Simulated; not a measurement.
# NiF3: a trial structure relaxed, part 3 of 3

Aim: relax NiF3 from this start, structure listed in a database for this formula (R-3c, No. 167), and see where it ends.

DFT PBE, scalar-relativistic, plane waves, PAW. The steps go on from the part before.

### Step 5. Variant: ecutrho_ratio 8, hubbard.sites [{species: Ni, l: d, u_eff: 8.0}], hubbard.double_counting fll, mixing.algorithm msr1, mixing.beta 0.2, mixing.ndim 8

The input, input.yaml:

```yaml
crystal:
  lattice:
    - [2.4565940557, 1.4183152393, 4.343408065]
    - [-2.4565940557, 1.4183152393, 4.343408065]
    - [0.0, -2.8366304787, 4.343408065]
  atoms:
    - { symbol: Ni, position: [0.5, 0.5, 0.5], spin: 0.89 }
    - { symbol: Ni, position: [0.0, 0.0, 0.0], spin: 0.89 }
    - { symbol: F, position: [0.75, 0.125959342, 0.374040658] }
    - { symbol: F, position: [0.125959342, 0.374040658, 0.75] }
    - { symbol: F, position: [0.374040658, 0.75, 0.125959342] }
    - { symbol: F, position: [0.25, 0.874040658, 0.625959342] }
    - { symbol: F, position: [0.874040658, 0.625959342, 0.25] }
    - { symbol: F, position: [0.625959342, 0.25, 0.874040658] }
basis:
  ecutwfc: 420
  ecutrho_ratio: 8
kpoints:
  mp_grid: { grid: [12, 12, 12] }
hamiltonian:
  xc: pbe
  hubbard: { sites: [{ species: Ni, l: d, u_eff: 8.0 }], double_counting: fll }
scf:
  occupations: { method: gaussian, width: 0.1 }
  mixing: { algorithm: msr1, beta: 0.2, ndim: 8 }
output:
  forces: true
  eigenvalues: true
  stress: true
magnetization:
  spin_polarized: true
```

Started as:

```bash
dft run input.yaml --threads 1 --pin off --max-ram 2560MiB --backend cpu --events-out ev --progress --plain --runs-dir out
```

The program printed:

```text
Warning: RAYON_NUM_THREADS=1 ignored (pool sized by the plan → 1); use --threads N
Ni: projections on atomic orbitals take those of the free atom [Ne] 3s2 3p6 3d8 4s2, of charge +0.00 (hamiltonian.pseudopotentials.projection_atoms); the dataset's partial waves leave at most 1.6e-6 of an orbital's norm unspanned inside its sphere
F: projections on atomic orbitals take those of the free atom [He] 2s2 2p5, of charge +0.00 (hamiltonian.pseudopotentials.projection_atoms); the dataset's partial waves leave at most 1.6e-8 of an orbital's norm unspanned inside its sphere
Engine: dft, x86_64-unknown-linux-gnu
Pseudopotentials: kind: paw
Pseudopotential: Ni, paw, valence charge 18, recommended cutoff 420 eV (normal), Ni.paw
Pseudopotential: F, paw, valence charge 7, recommended cutoff 420 eV (normal), F.paw
Functional definition: PBE
  parameter kappa = 0.804
  parameter beta = 0.06672455060314922
  exchange = pbe_x(kappa = kappa, mu = beta*pi^2/3)
  correlation = pbe_c(beta = beta)
Crystal: 8 atoms, lattice volume = 90.800 Å³
Basis set: ecut = 420 eV, 1779 PW (Γ), exchange–correlation on 100×100×100 points (8 copies of the dense FFT grid, shifted against one another)
Bands: 48, of which v1, the nominal top of the filled ones, is band 39 counted from 1 (38 counted from 0)
Symmetry: 12 space group operations
Space group: R-3c (ITA 167), of the structure as read, at distance tolerance 4.5e-5 Å
Magnetic group: BNS 167.103 (UNI 1333), of the structure as read, at distance tolerance 4.5e-5 Å
k-points: 189 of 1728
Non-local potential: Ni, projectors of the file, l = 0: 3, l = 1: 2, l = 2: 3, l = 3: 1
Non-local potential: F, projectors of the file, l = 0: 2, l = 1: 2, l = 2: 1
PAW form: soft (Blöchl's): semilocal exchange-correlation on the pseudo side does not see the compensation charge
PAW one-centre angular grid: Ni, 590 points (default); XC on 64 Gauss nodes
PAW one-centre angular grid: F, 110 points (default); XC on 64 Gauss nodes
Initial density: superposition of atomic densities (chi_scale 0.1, normalization cell, long waves kept (reshape's long-wave potential 0.06 eV rms))
Starting moments: Σ|m| = 1.78 μB on 2 of 8 sites
Initial wavefunctions: pseudopotential atomic-orbital guess
Functional: x = pbe(κ = 0.804, μ = 0.2195149727645171), c = pbe(β = 0.06672455060314922)
SCF iter   1: F=—  HF=-16556.077799 eV  |F-HF|=—  |Δ(HF+E_count)|=         —  Δρ=3.26e-1 (↑2.11e-1 ↓3.26e-1)  dr2=2.06e2  dr2_m=3.02e0  M=0.568 μB ∫|m|=0.572 μB  β_m=0.20  ethr=3.10e-3  ⟨swp⟩=6.1  Hψ=72440  notcnv=0  defer=39
preconditioner: auto → Kerker (q_TF=auto, 2.660 Å⁻¹)  [metal: Δε(μ)=0.000 eV  Ē_g=17.018 eV  σ=0.100 eV  W_gap=0.00  n_scr=26 (ndim 8)  ℏωp=30.7 eV  f_vac=0.128  D(μ)=26.39/eV (n_scr^D=562)]
spin=Collinear: Kerker preconditioning applied to the charge; magnetization (m = ρ↑ − ρ↓) channel mixes plain (no charge-response kernel on spin).
SCF iter   2: F=—  HF=-16523.408651 eV  |F-HF|=—  |Δ(HF+E_count)|=    3.27e1  Δρ=1.73e-1 (↑1.05e-1 ↓1.73e-1)  dr2=6.57e1  dr2_m=1.08e0  M=1.232 μB ∫|m|=1.235 μB  β_m=0.20  ethr=3.10e-3  ⟨swp⟩=3.5  Hψ=50936  notcnv=0  defer=550
SCF iter   3: F=—  HF=-16517.307057 eV  |F-HF|=—  |Δ(HF+E_count)|=    6.10e0  Δρ=1.26e-1 (↑8.30e-2 ↓1.26e-1)  dr2=1.48e1  dr2_m=6.94e-1  M=2.000 μB ∫|m|=2.012 μB  β_m=1.00  ethr=3.10e-3  ⟨swp⟩=4.2  Hψ=44209  notcnv=0  defer=674
SCF iter   4: F=—  HF=-16515.977868 eV  |F-HF|=—  |Δ(HF+E_count)|=    1.33e0  Δρ=4.97e-2 (↑3.91e-2 ↓4.97e-2)  dr2=5.93e0  dr2_m=1.08e-1  M=2.000 μB ∫|m|=2.027 μB  β_m=0.20  ethr=3.10e-3  ⟨swp⟩=4.4  Hψ=41115  notcnv=0  defer=1378
SCF iter   5: F=—  HF=-16517.295188 eV  |F-HF|=—  |Δ(HF+E_count)|=    1.32e0  Δρ=4.32e-2 (↑4.32e-2 ↓4.30e-2)  dr2=4.79e0  dr2_m=1.09e-2  M=2.000 μB ∫|m|=2.050 μB  β_m=1.00  ethr=3.10e-3  ⟨swp⟩=3.0  Hψ=38951  notcnv=0  defer=1192
SCF iter   6: F=—  HF=-16517.373695 eV  |F-HF|=—  |Δ(HF+E_count)|=   7.85e-2  Δρ=4.83e-2 (↑1.56e-2 ↓4.83e-2)  dr2=2.53e0  dr2_m=2.66e-1  M=2.000 μB ∫|m|=2.250 μB  β_m=1.00  ethr=3.10e-3  ⟨swp⟩=3.0  Hψ=34067  notcnv=0  defer=1192
SCF iter   7: F=—  HF=-16517.689797 eV  |F-HF|=—  |Δ(HF+E_count)|=   3.16e-1  Δρ=2.01e-2 (↑9.96e-3 ↓2.01e-2)  dr2=5.55e-1  dr2_m=2.73e-2  M=2.000 μB ∫|m|=2.411 μB  β_m=1.00  ethr=3.10e-3  ⟨swp⟩=2.0  Hψ=23022  notcnv=0  defer=1459
SCF iter   8: F=—  HF=-16518.258931 eV  |F-HF|=—  |Δ(HF+E_count)|=   5.69e-1  Δρ=1.67e-2 (↑1.67e-2 ↓1.11e-2)  dr2=4.31e-1  dr2_m=1.03e-2  M=2.000 μB ∫|m|=2.522 μB  β_m=0.20  ethr=7.11e-4  ⟨swp⟩=2.5  Hψ=28651  notcnv=0  defer=1463
Mixer restart at iter 8: flushing history
spin-set hold released at iteration 8 (site moments contracting): the magnetisation degrees of freedom join the quasi-Newton model from the next iteration; the mixer history was flushed
SCF iter   9: F=—  HF=-16518.648475 eV  |F-HF|=—  |Δ(HF+E_count)|=   3.90e-1  Δρ=1.12e-2 (↑1.12e-2 ↓7.52e-3)  dr2=4.63e-2  dr2_m=4.68e-2  M=2.000 μB ∫|m|=2.679 μB  β_m=0.60  ethr=5.53e-4  ⟨swp⟩=2.0  Hψ=22336  notcnv=0  defer=1456
SCF iter  10: F=—  HF=-16519.680332 eV  |F-HF|=—  |Δ(HF+E_count)|=    1.03e0  Δρ=1.45e-2 (↑1.45e-2 ↓1.39e-2)  dr2=1.12e-2  dr2_m=1.62e-1  M=2.000 μB ∫|m|=3.164 μB  β_m=0.80  ethr=5.93e-5  ⟨swp⟩=2.4  Hψ=33530  notcnv=0  defer=1456
SCF iter  11: F=—  HF=-16520.165536 eV  |F-HF|=—  |Δ(HF+E_count)|=   4.85e-1  Δρ=1.45e-2 (↑3.65e-3 ↓1.45e-2)  dr2=1.51e-1  dr2_m=3.80e-2  M=2.000 μB ∫|m|=3.641 μB  β_m=0.88  ethr=1.43e-5  ⟨swp⟩=2.5  Hψ=38484  notcnv=0  defer=1436
SCF iter  12: F=—  HF=-16520.181920 eV  |F-HF|=—  |Δ(HF+E_count)|=   1.64e-2  Δρ=4.91e-3 (↑4.91e-3 ↓3.13e-3)  dr2=8.88e-3  dr2_m=8.78e-3  M=2.000 μB ∫|m|=3.899 μB  β_m=0.89  ethr=1.43e-5  ⟨swp⟩=2.6  Hψ=34568  notcnv=0  defer=1436
SCF iter  13: F=—  HF=-16520.184218 eV  |F-HF|=—  |Δ(HF+E_count)|=   2.30e-3  Δρ=1.70e-3 (↑1.70e-3 ↓6.75e-4)  dr2=2.73e-3  dr2_m=4.18e-4  M=2.000 μB ∫|m|=3.964 μB  β_m=0.94  ethr=1.14e-5  ⟨swp⟩=2.0  Hψ=35098  notcnv=0  defer=1421
SCF iter  14: F=—  HF=-16520.184861 eV  |F-HF|=—  |Δ(HF+E_count)|=   6.43e-4  Δρ=8.36e-4 (↑1.64e-4 ↓8.36e-4)  dr2=2.77e-4  dr2_m=1.95e-4  M=2.000 μB ∫|m|=3.987 μB  β_m=0.97  ethr=3.50e-6  ⟨swp⟩=1.9  Hψ=21245  notcnv=0  defer=1421
SCF iter  15: F=—  HF=-16520.186078 eV  |F-HF|=—  |Δ(HF+E_count)|=   1.22e-3  Δρ=7.15e-4 (↑8.77e-5 ↓7.15e-4)  dr2=2.84e-4  dr2_m=1.04e-4  M=2.000 μB ∫|m|=3.961 μB  β_m=0.99  ethr=3.55e-7  ⟨swp⟩=2.4  Hψ=30662  notcnv=0  defer=1421
SCF iter  16: F=—  HF=-16520.188025 eV  |F-HF|=—  |Δ(HF+E_count)|=   1.95e-3  Δρ=4.07e-4 (↑1.50e-4 ↓4.07e-4)  dr2=7.94e-5  dr2_m=4.06e-5  M=2.000 μB ∫|m|=3.973 μB  β_m=0.99  ethr=3.55e-7  ⟨swp⟩=2.0  Hψ=29804  notcnv=0  defer=1421
SCF iter  17: F=—  HF=-16520.188449 eV  |F-HF|=—  |Δ(HF+E_count)|=   4.23e-4  Δρ=1.06e-4 (↑7.79e-5 ↓1.06e-4)  dr2=1.99e-5  dr2_m=7.79e-7  M=2.000 μB ∫|m|=3.983 μB  β_m=0.99  ethr=1.02e-7  ⟨swp⟩=2.0  Hψ=31233  notcnv=0  defer=1421
SCF iter  18: F=—  HF=-16520.188465 eV  |F-HF|=—  |Δ(HF+E_count)|=   1.62e-5  Δρ=5.96e-5 (↑2.15e-5 ↓5.96e-5)  dr2=2.36e-6  dr2_m=6.64e-7  M=2.000 μB ∫|m|=3.983 μB  β_m=1.00  ethr=2.55e-8  ⟨swp⟩=2.4  Hψ=23229  notcnv=0  defer=1421
SCF iter  19: F=—  HF=-16520.188469 eV  |F-HF|=—  |Δ(HF+E_count)|=   3.89e-6  Δρ=2.87e-5 (↑8.81e-6 ↓2.87e-5)  dr2=1.69e-7  dr2_m=2.36e-7  M=2.000 μB ∫|m|=3.984 μB  β_m=1.00  ethr=3.03e-9  ⟨swp⟩=2.2  Hψ=28891  notcnv=0  defer=1421
SCF iter  20: F=-16520.188471 eV  HF=-16520.188471 eV  |F-HF|=3.00e-8  |Δ(HF+E_count)|=   2.36e-6  Δρ=5.25e-6 (↑4.94e-6 ↓5.25e-6)  dr2=2.55e-8  dr2_m=1.09e-8  M=2.000 μB ∫|m|=3.984 μB  ethr=1.28e-10  ⟨swp⟩=12.4  Hψ=89630  notcnv=0
SCF 1 converged in 20 iterations: F = -16520.188471 eV  dr2 = 2.55e-8
Symmetry: 4 space group operations
k-points: 476 of 1728
Initial density: read from a saved state, or passed on in memory by an earlier SCF of this step, an earlier step, the calling program or the single point that the run made first
Starting moments: Σ|m| = 1.78 μB on 2 of 8 sites; this step starts from the density that it was given
Initial wavefunctions: those read from a saved state, or passed on in memory by an earlier step or the calling program
iter 1 solved again at ethr=3.27e-11 eV; its pass at ethr=1.28e-6 eV (dr2=2.55e-8 eV) is discarded
SCF iter   1: F=—  HF=-16520.188471 eV  |F-HF|=—  |Δ(HF+E_count)|=         —  Δρ=5.25e-6 (↑4.93e-6 ↓5.25e-6)  dr2=2.55e-8  dr2_m=1.09e-8  M=2.000 μB ∫|m|=3.984 μB  ethr=3.27e-11  ⟨swp⟩=3.7  Hψ=160464  notcnv=0
preconditioner: auto → none  [metal: Δε(μ)=0.002 eV  Ē_g=16.607 eV  σ=0.100 eV  W_gap=0.01  n_scr=26 (ndim 8)  ℏωp=30.7 eV  f_vac=0.196  D(μ)=2.04/eV (n_scr^D=14)]
SCF iter   2: F=-16520.188471 eV  HF=-16520.188471 eV  |F-HF|=5.33e-8  |Δ(HF+E_count)|=   5.87e-8  Δρ=6.40e-6 (↑6.40e-6 ↓4.10e-6)  dr2=4.92e-8  dr2_m=4.24e-9  M=2.000 μB ∫|m|=3.984 μB  ethr=3.27e-11  ⟨swp⟩=4.0  Hψ=118105  notcnv=0
SCF 2 converged in 2 iterations: F = -16520.188471 eV  dr2 = 4.92e-8
SCF converged after 20 iterations
Magnetization: 2.0000 μB (40.0000 up, 38.0000 down)
Absolute magnetization: 3.9810 μB (∫|ρ↑−ρ↓|, with the PAW one-centre terms)
Spin contamination: 0.7554 ħ² per cell (⟨S²⟩ above its minimum at these occupations)
Per-site moments (μB) at R_I (Å): [(1.4001529063614815, 0.7785333853763776), (1.4001529063614826, 0.7785333853763776), (-0.15628008031835786, 0.778533385376378), (-0.15628008031835788, 0.7785333853763777), (-0.15628008031835794, 0.778533385376378), (-0.1562800803183577, 0.7785333853763776), (-0.1562800803183579, 0.7785333853763777), (-0.15628008031835777, 0.7785333853763776)]
Free energy (F): -16520.188471 eV
Harris-Foulkes:  -16520.188471 eV  (|F-HF|=3.00e-8)
Internal energy: -16520.178269 eV  (E = F + TS)
E sigma→0 (E₀):  -16520.183370 eV
Entropy (-TS):   -0.010202 eV (-1.275 meV/atom)
Fermi energy:    2.757709 eV
--- Per-component energies (eV) ---
  E_band       = -1351.711705
  E_kinetic    = 1776.386367
  E_local      = -13500.038587  (includes V_loc(G=0)·N_el)
  E_nonlocal   = 1709.182856
  E_hartree    = 5480.046895
  E_xc         = -639.802450
  E_vxc        = -820.903805  (∫ρ·V_xc dr)
  E_hubbard    = 3.709492  (on-site DFT+U / exact-exchange correction)
  E_vhub       = -56.695015  (the Hubbard potential's part of the band-sum identity)
  E_paw        = -4449.629580  (= ΣΔE_a)
  E_vpaw       = -1419.739863  (= ΣTr[D̂ρ^β])
  E_aug_tail   = 0.000578  (compensation charges beyond the density's cutoff)
  E_ewald      = -6900.033841
  E_smearing   = -0.010202  (= −TS)
  E_closure    = 0.000000  (closes the sum)
  Σ components = -16520.188471   (vs F -16520.188471, Δ=0.00e0)
--- Forces (eV/Å), atoms counted from 1 ---
  atom   1  Ni     0.00000000     0.00000000    -0.00000000
  atom   2  Ni     0.00000000    -0.00000000    -0.00000000
  atom   3  F      0.15961372    -0.27645907    -0.00000000
  atom   4  F     -0.31922744     0.00000000     0.00000000
  atom   5  F      0.15961372     0.27645907     0.00000000
  atom   6  F     -0.15961372     0.27645907     0.00000000
  atom   7  F      0.31922744    -0.00000000     0.00000000
  atom   8  F     -0.15961372    -0.27645907    -0.00000000
  max |Σ_I F_I| component: 1.11e-16 eV/Å
--- Stress (GPa, compression-positive) ---
        8.254573       0.000000       0.000000
        0.000000       8.254573       0.000000
       -0.000000       0.000000       8.122372
  P = ⅓ Tr σ = 8.2105 GPa (82.105 kbar)
--- Band table (eV; the first three rows and the last of 378) ---
  k-point 0 ↑: bands = ["-100.9188", "-100.9186", "-61.2634", "-61.2615", "-61.2584", "-61.2584", "-61.2567", "-61.2567", "-18.6498", "-17.8168", "-17.8168", "-17.6902", "-17.6549", "-17.6549", "-4.2646", "-4.2646", "-3.3907", "-3.3907", "-3.3467", "-2.5818", "-2.3321", "-2.3268", "-2.3268", "-1.6122", "-1.6122", "-0.9588", "-0.9588", "-0.5406", "1.0698", "1.3724", "1.5808", "1.6227", "1.6227", "1.8325", "1.8325", "2.1054", "2.1054", "2.1523", "2.4441", "2.4441", "3.8508", "3.8508", "10.5300", "16.4875", "17.7831", "17.8183", "18.0495", "18.0972"]
  k-point 1 ↑: bands = ["-100.9188", "-100.9186", "-61.2634", "-61.2615", "-61.2584", "-61.2584", "-61.2568", "-61.2568", "-18.6337", "-17.8175", "-17.8151", "-17.6933", "-17.6697", "-17.6584", "-4.2393", "-4.2391", "-3.3788", "-3.3737", "-3.3262", "-2.5604", "-2.3496", "-2.3468", "-2.3455", "-1.8022", "-1.7616", "-0.9615", "-0.7391", "-0.4146", "1.0686", "1.3742", "1.5960", "1.6287", "1.6310", "1.8074", "1.8443", "2.0637", "2.1021", "2.1490", "2.4343", "2.4571", "3.8078", "3.8109", "10.6442", "16.5583", "17.4809", "17.5595", "17.7971", "18.2824"]
  k-point 2 ↑: bands = ["-100.9188", "-100.9186", "-61.2633", "-61.2616", "-61.2583", "-61.2583", "-61.2569", "-61.2569", "-18.5864", "-17.8216", "-17.8101", "-17.7199", "-17.6929", "-17.6684", "-4.1648", "-4.1632", "-3.3451", "-3.3238", "-3.2657", "-2.5092", "-2.4158", "-2.4027", "-2.3873", "-2.1060", "-2.0666", "-1.0154", "-0.3413", "-0.1339", "1.0646", "1.3798", "1.6049", "1.6507", "1.6537", "1.7406", "1.8775", "1.9801", "2.0883", "2.1469", "2.4157", "2.4880", "3.6805", "3.6971", "10.9716", "16.6637", "16.8688", "17.2561", "17.6881", "18.4767"]
  k-point 188 ↓: bands = ["-99.0095", "-99.0095", "-59.3986", "-59.3986", "-59.3986", "-59.3986", "-59.3864", "-59.3864", "-18.4676", "-18.4676", "-17.8933", "-17.8933", "-17.8933", "-17.8933", "-2.2768", "-2.2768", "-2.2768", "-2.2768", "-2.1927", "-2.1927", "-1.7864", "-1.7864", "-0.7302", "-0.7302", "-0.7302", "-0.7302", "1.2584", "1.2584", "1.3295", "1.3295", "1.3295", "1.3295", "1.4565", "1.4565", "2.0404", "2.0404", "2.0404", "2.0404", "7.9804", "7.9804", "7.9804", "7.9804", "13.2591", "13.2591", "17.7710", "17.7710", "18.8041", "18.8042"]
Occupation matrices written to <dir>
```

It took 3.6 min on 1 thread of Intel Xeon Platinum 8375C at 2.90GHz (Ice Lake), shared host; peak memory 2.4 GiB.

| run | ending | energy change | pressure (GPa) | gap (eV) | abs. moment (μB) | force (eV/Å) | cycles | time |
| --- | --- | --- | --- | --- | --- | --- | --- | --- |
| step 4 | converged | 0 | 0.0 | 0.00 | 2.07 | 0.00 | - | 5.6 min |
| variant | converged | +686.1 meV/atom (U changed: no physical gain or loss) | 8.2 | 0.00 | 3.98 | 0.32 | 20 | 3.6 min |

Changing the numerical grids, Hubbard U and mixing moves the energy by +686.1 meV/atom, and the pressure goes from 0.0 to 8.2 GPa, the absolute moment goes from 2.07 to 3.98 μB and the largest force goes from 0.00 to 0.32 eV/Å. The U term adds an energy of its own, so the shift says nothing about which run is better.

### Step 6. Results

This closing draws on all 3 parts. Changes of volume or cell count from the first structure of part 1.

Formation energies count from the elements, computed with the same settings in runs not shown here.

```
                          quantity                                                                        value
               cell (conventional)  a = 4.913 Å, b = 4.913 Å, c = 13.030 Å, α = 90.00°, β = 90.00°, γ = 120.00°
                       space group                                                               R-3c (No. 167)
                            volume                                                                11.35 Å³/atom
                   gap on the mesh                                                                 none (metal)
formation energy from the elements                                                               -1.584 eV/atom
                    largest moment                                                                      0.81 μB
```

**Reading.** The space group stayed R-3c, and from the first guess the volume went from 10.58 to 11.35 Å³/atom. With -1.58 eV/atom it lies under the elements, which doesn't yet make it stable against other compounds of them.
